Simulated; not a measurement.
# InP: energy over the lattice constants a and c, part 2 of 2

How does the energy of InP (P6_3mc, No. 186; 4 atoms in the cell) change over two coordinates at once? A grid of runs gives the map.

DFT LDA, scalar-relativistic, plane waves, PAW.

## Step 7: The run at (4.111 Å, 6.642 Å)

Input file input.yaml:

```yaml
crystal:
  lattice:
    - [4.110940155, 0.0, 0.0]
    - [-2.0554700775, 3.5601786077, 0.0]
    - [0.0, 0.0, 6.6418]
  atoms:
    - { symbol: In, position: [0.6666666667, 0.3333333333, 0.5003281231] }
    - { symbol: In, position: [0.3333333333, 0.6666666667, 0.0003281231] }
    - { symbol: P, position: [0.6666666667, 0.3333333333, 0.8746728769] }
    - { symbol: P, position: [0.3333333333, 0.6666666667, 0.3746728769] }
basis:
  ecutwfc: 420
kpoints:
  mp_grid: { grid: [9, 9, 4] }
hamiltonian:
  xc: lda
  pseudopotentials: { kind: paw, paw: { folder: soft_1 } }
scf:
  occupations: { method: gaussian, width: 0.05 }
output:
  forces: true
  stress: true
  eigenvalues: true
```

Command:

```bash
dft run input.yaml --threads 1 --pin off --max-ram 2048MiB --backend cpu --events-out ev --progress --plain --runs-dir out
```

What it wrote, cut to the lines that bear on the results:

```text
Warning: <dir> the record states the generating functional pbe (its physics header spells it `PBE`), which answers neither for hamiltonian.xc's functional nor for the lda family's — results may be inconsistent (PPs are generated against a specific XC)
[...]
Warning: RAYON_NUM_THREADS=1 ignored (pool sized by the plan → 1); use --threads N
[...]
Pseudopotentials: kind: paw
Pseudopotential: In, paw, valence charge 13, recommended cutoff 420 eV (normal), <dir>
Pseudopotential: P, paw, valence charge 5, recommended cutoff 420 eV (normal), <dir>
Functional definition: SPW92
[...]
Crystal: 4 atoms, lattice volume = 97.207 Å³
Basis set: ecut = 420 eV, 1883 PW (Γ)
Bands: 22, of which v1, the nominal top of the filled ones, is band 18 counted from 1 (17 counted from 0)
Symmetry: 12 space group operations
Space group: P63mc (ITA 186), of the structure as read, at distance tolerance 4.6e-5 Å
k-points: 36 of 324 (time reversal used)
[...]
SCF iter   1: F=—  HF=-12367.716633 eV  |F-HF|=—  |Δ(HF+E_count)|=         —  Δρ=3.41e-2  dr2=1.66e0  ethr=3.10e-3  ⟨swp⟩=7.6  Hψ=4449  notcnv=0
[...]
SCF iter   8: F=-12367.170711 eV  HF=-12367.170711 eV  |F-HF|=2.69e-10  |Δ(HF+E_count)|=   2.71e-8  Δρ=1.12e-6  dr2=1.76e-9  ethr=1.41e-10  ⟨swp⟩=2.0  Hψ=2655  notcnv=0
[...]
SCF converged after 8 iterations
Free energy (F): -12367.170711 eV
[...]
E sigma→0 (E₀):  -12367.170711 eV
Fermi energy:    7.648266 eV
[...]
--- Forces (eV/Å), atoms counted from 1 ---
  atom   1  In     0.00000000     0.00000000    -0.17906436
  atom   2  In    -0.00000000    -0.00000000    -0.17906436
  atom   3  P      0.00000000     0.00000000     0.17906634
  atom   4  P      0.00000000    -0.00000000     0.17906634
[...]
--- Stress (GPa, compression-positive) ---
        0.354077       0.000000       0.000000
        0.000000       0.354077       0.000000
        0.000000       0.000000       3.107837
  P = ⅓ Tr σ = 1.2720 GPa (12.720 kbar)
--- Band table (eV; the first three rows and the last of 36) ---
  k-point 0: bands = ["-7.1867", "-7.0403", "-7.0191", "-7.0191", "-6.9914", "-6.9914", "-6.8797", "-6.8797", "-6.8379", "-6.8379", "-4.5848", "-2.6239", "1.1735", "6.0960", "6.0960", "7.1792", "7.2641", "7.2641", "8.0302", "8.2792", "11.0170", "11.0170"]
[...]
```

Run time: 6.1 s. Hardware: 1 thread of AMD EPYC 7R43 (Zen 3), shared host; peak memory 0.38 GiB.

That is 3.8 meV/atom from the zero.

## Step 8: Point (4.179 Å, 6.979 Å)

Changes to input.yaml since step 7:

```diff
@@ -2,5 +2,5 @@
   lattice:
-    - [4.110940155, 0.0, 0.0]
-    - [-2.0554700775, 3.5601786077, 0.0]
-    - [0.0, 0.0, 6.6418]
+    - [4.1795, 0.0, 0.0]
+    - [-2.08975, 3.6195531751, 0.0]
+    - [0.0, 0.0, 6.9795]
   atoms:
```

Command:

```bash
dft run input.yaml --threads 1 --pin off --max-ram 2048MiB --backend cpu --events-out ev --progress --plain --runs-dir out
```

What it wrote, cut to the lines that bear on the results:

```text
Warning: <dir> the record states the generating functional pbe (its physics header spells it `PBE`), which answers neither for hamiltonian.xc's functional nor for the lda family's — results may be inconsistent (PPs are generated against a specific XC)
[...]
Warning: RAYON_NUM_THREADS=1 ignored (pool sized by the plan → 1); use --threads N
[...]
[... 4 set-up lines as earlier in the session ...]
[...]
Crystal: 4 atoms, lattice volume = 105.585 Å³
Basis set: ecut = 420 eV, 2045 PW (Γ)
Bands: 22, of which v1, the nominal top of the filled ones, is band 18 counted from 1 (17 counted from 0)
[... 1 set-up line as earlier in the session ...]
Space group: P63mc (ITA 186), of the structure as read, at distance tolerance 4.7e-5 Å
k-points: 36 of 324 (time reversal used)
[...]
SCF iter   1: F=—  HF=-12367.556483 eV  |F-HF|=—  |Δ(HF+E_count)|=         —  Δρ=3.05e-2  dr2=1.47e0  ethr=3.10e-3  ⟨swp⟩=7.0  Hψ=4209  notcnv=0
[...]
SCF iter   7: F=-12367.088767 eV  HF=-12367.088767 eV  |F-HF|=3.31e-8  |Δ(HF+E_count)|=   9.27e-7  Δρ=7.12e-6  dr2=7.74e-8  ethr=2.78e-10  ⟨swp⟩=9.1  Hψ=4319  notcnv=0
[...]
SCF converged after 7 iterations
Free energy (F): -12367.088767 eV
[...]
E sigma→0 (E₀):  -12367.088767 eV
Entropy (-TS):   -0.000001 eV (-0.000 meV/atom)
Fermi energy:    6.367417 eV
[...]
--- Forces (eV/Å), atoms counted from 1 ---
  atom   1  In     0.00000000     0.00000000     0.08546528
  atom   2  In     0.00000000    -0.00000000     0.08546528
  atom   3  P     -0.00000000     0.00000000    -0.08546432
  atom   4  P      0.00000000    -0.00000000    -0.08546432
[...]
--- Stress (GPa, compression-positive) ---
       -3.346362       0.000000      -0.000000
        0.000000      -3.346362       0.000000
       -0.000000       0.000000      -5.294904
  P = ⅓ Tr σ = -3.9959 GPa (-39.959 kbar)
--- Band table (eV; the first three rows and the last of 36) ---
  k-point 0: bands = ["-7.9951", "-7.9028", "-7.9028", "-7.9008", "-7.8847", "-7.8847", "-7.7859", "-7.7859", "-7.7587", "-7.7587", "-5.0648", "-3.5358", "0.5970", "5.3087", "5.3087", "6.0805", "6.2401", "6.2401", "6.4883", "7.3050", "10.1190", "10.1190"]
[...]
```

It took 5.6 s on 1 thread of AMD EPYC 7R43 (Zen 3), shared host; peak memory 0.38 GiB.

On the map this point reads 24 meV/atom.

## Step 9: The run at (4.248 Å, 7.092 Å)

Changes to input.yaml since step 8:

```diff
@@ -2,5 +2,5 @@
   lattice:
-    - [4.1795, 0.0, 0.0]
-    - [-2.08975, 3.6195531751, 0.0]
-    - [0.0, 0.0, 6.9795]
+    - [4.248, 0.0, 0.0]
+    - [-2.124, 3.6788759153, 0.0]
+    - [0.0, 0.0, 7.0921]
   atoms:
```

Command:

```bash
dft run input.yaml --threads 1 --pin off --max-ram 2048MiB --backend cpu --events-out ev --progress --plain --runs-dir out
```

What it wrote, cut to the lines that bear on the results:

```text
[...]
SCF converged after 8 iterations
Free energy (F): -12366.920389 eV
[...]
E sigma→0 (E₀):  -12366.920273 eV
Entropy (-TS):   -0.000232 eV (-0.058 meV/atom)
Fermi energy:    5.687527 eV
[...]
--- Forces (eV/Å), atoms counted from 1 ---
  atom   1  In    -0.00000000     0.00000000     0.04754032
  atom   2  In    -0.00000000    -0.00000000     0.04754032
  atom   3  P     -0.00000000     0.00000000    -0.04754437
  atom   4  P      0.00000000    -0.00000000    -0.04754437
[...]
--- Stress (GPa, compression-positive) ---
       -5.633672       0.000000       0.000000
        0.000000      -5.633672       0.000000
        0.000000       0.000000      -7.239647
  P = ⅓ Tr σ = -6.1690 GPa (-61.690 kbar)
--- Band table (eV; the first three rows and the last of 36) ---
  k-point 0: bands = ["-8.4698", "-8.3946", "-8.3946", "-8.3931", "-8.3793", "-8.3793", "-8.2953", "-8.2953", "-8.2725", "-8.2725", "-5.3332", "-3.9430", "0.2577", "4.7990", "4.7990", "5.4885", "5.6662", "5.6662", "5.6834", "6.6247", "9.5370", "9.5370"]
[...]
```

Run time: 6.9 s. Hardware: 1 thread of AMD EPYC 7R43 (Zen 3), shared host; peak memory 0.39 GiB.

That is 66 meV/atom from the zero.

## Step 10: Grid point (3.974 Å, 6.529 Å)

Changes to input.yaml since step 9:

```diff
@@ -2,5 +2,5 @@
   lattice:
-    - [4.248, 0.0, 0.0]
-    - [-2.124, 3.6788759153, 0.0]
-    - [0.0, 0.0, 7.0921]
+    - [3.9739, 0.0, 0.0]
+    - [-1.98695, 3.4414983521, 0.0]
+    - [0.0, 0.0, 6.5292]
   atoms:
```

Command:

```bash
dft run input.yaml --threads 1 --pin off --max-ram 2048MiB --backend cpu --events-out ev --progress --plain --runs-dir out
```

What it wrote, cut to the lines that bear on the results:

```text
Warning: <dir> the record states the generating functional pbe (its physics header spells it `PBE`), which answers neither for hamiltonian.xc's functional nor for the lda family's — results may be inconsistent (PPs are generated against a specific XC)
[...]
Warning: RAYON_NUM_THREADS=1 ignored (pool sized by the plan → 1); use --threads N
[...]
[... 4 set-up lines as earlier in the session ...]
[...]
Crystal: 4 atoms, lattice volume = 89.294 Å³
Basis set: ecut = 420 eV, 1761 PW (Γ)
Bands: 22, of which v1, the nominal top of the filled ones, is band 18 counted from 1 (17 counted from 0)
[... 1 set-up line as earlier in the session ...]
Space group: P63mc (ITA 186), of the structure as read, at distance tolerance 4.5e-5 Å
k-points: 36 of 324 (time reversal used)
[...]
SCF iter   1: F=—  HF=-12367.573785 eV  |F-HF|=—  |Δ(HF+E_count)|=         —  Δρ=3.82e-2  dr2=1.88e0  ethr=3.10e-3  ⟨swp⟩=8.2  Hψ=4756  notcnv=0
[...]
SCF iter   8: F=-12366.939273 eV  HF=-12366.939273 eV  |F-HF|=3.38e-10  |Δ(HF+E_count)|=   2.29e-8  Δρ=1.18e-6  dr2=1.67e-9  ethr=1.46e-10  ⟨swp⟩=2.8  Hψ=2635  notcnv=0
[...]
SCF converged after 8 iterations
Free energy (F): -12366.939273 eV
[...]
E sigma→0 (E₀):  -12366.939273 eV
Fermi energy:    9.065101 eV
[...]
--- Forces (eV/Å), atoms counted from 1 ---
  atom   1  In     0.00000000     0.00000000     0.03462299
  atom   2  In    -0.00000000    -0.00000000     0.03462299
  atom   3  P      0.00000000     0.00000000    -0.03462301
  atom   4  P      0.00000000    -0.00000000    -0.03462301
[...]
--- Stress (GPa, compression-positive) ---
        9.087369       0.000000       0.000000
       -0.000000       9.087369       0.000000
        0.000000      -0.000000       9.136803
  P = ⅓ Tr σ = 9.1038 GPa (91.038 kbar)
--- Band table (eV; the first three rows and the last of 36) ---
  k-point 0: bands = ["-6.2859", "-6.0935", "-6.0823", "-6.0823", "-6.0489", "-6.0489", "-5.8935", "-5.8935", "-5.8409", "-5.8409", "-4.0548", "-1.8609", "1.8604", "7.2095", "7.2095", "8.3215", "8.4633", "8.4633", "9.6655", "9.7686", "12.2449", "12.2449"]
[...]
```

Run time: 6.2 s. Hardware: 1 thread of AMD EPYC 7R43 (Zen 3), shared host; peak memory 0.36 GiB.

On the map this point reads 62 meV/atom.

## Step 11: The map

49 points were computed. Energies in meV/atom, from the relaxed crystal:

```tsv
lattice constant c (Å) ↓, lattice constant a (and b) (Å) →	3.905	3.974	4.042	4.111	4.179	4.248	4.316
7.092	97	54	32	28	41	66	103
6.979	88	42	18	13	24	49	84
6.867	85	36	10	4	13	36	71
6.754	87	37	9	0	8	30	63
6.642	98	45	14	4	10	30	62
6.529	118	62	29	16	21	39	70
6.417	148	89	54	39	42	59	88
```

On the same grid, largest force on an atom (eV/Å):

```tsv
lattice constant c (Å) ↓, lattice constant a (and b) (Å) →	3.905	3.974	4.042	4.111	4.179	4.248	4.316
7.092	0.93	0.67	0.45	0.28	0.15	0.05	0.03
6.979	0.90	0.62	0.40	0.23	0.09	0.02	0.10
6.867	0.83	0.55	0.32	0.13	0.01	0.12	0.21
6.754	0.71	0.42	0.19	0.00	0.15	0.27	0.36
6.642	0.55	0.26	0.02	0.18	0.34	0.46	0.56
6.529	0.34	0.04	0.21	0.41	0.58	0.70	0.81
6.417	0.06	0.25	0.51	0.71	0.88	1.01	1.12
```

The pressure (GPa) at each point:

```tsv
lattice constant c (Å) ↓, lattice constant a (and b) (Å) →	3.905	3.974	4.042	4.111	4.179	4.248	4.316
7.092	5.6	2.2	−0.6	−2.9	−4.7	−6.2	−7.3
6.979	6.7	3.2	0.3	−2.1	−4.0	−5.6	−6.8
6.867	8.1	4.4	1.4	−1.1	−3.1	−4.8	−6.1
6.754	9.6	5.8	2.6	0.0	−2.1	−3.9	−5.3
6.642	11.3	7.3	4.0	1.3	−1.0	−2.8	−4.3
6.529	13.3	9.1	5.6	2.8	0.4	−1.5	−3.1
6.417	15.5	11.2	7.5	4.5	2.0	−0.1	−1.7
```

## Step 12: What came out

The summary covers parts 1 to 2.

| quantity | value |
| --- | --- |
| lowest point | (4.111 Å, 6.754 Å), 0 meV/atom |
| highest computed point | (3.905 Å, 6.417 Å), 148 meV/atom above the lowest |
| largest force on an atom (eV/Å) | 0.00 at (4.111 Å, 6.754 Å) to 1.12 at (4.316 Å, 6.417 Å); 0.00 at the lowest point |
| pressure (GPa) | −7.3 at (4.316 Å, 7.092 Å) to 15.5 at (3.905 Å, 6.417 Å); 0.0 at the lowest point |
| time for all points | 5.4 min on 1 thread, shared host |

**Reading.** The lowest computed point is at (4.111 Å, 6.754 Å), which is the relaxed crystal itself. The highest computed point, (3.905 Å, 6.417 Å), lies 148 meV/atom above the lowest. Round the minimum the valley is somewhat tilted: raising lattice constant a (and b) shifts the best value of lattice constant c downwards (coupling k₁₂/√(k₁₁k₂₂) about 0.2). The gap closes in part of the range.

The gaps are Kohn-Sham values of a semilocal functional, not quasiparticle or optical gaps. Such gaps usually fall short of the measured ones. Counted by bands, a gap of 0.02 eV stays open on the mesh in one run that reads as metallic: the smearing reaches across it.
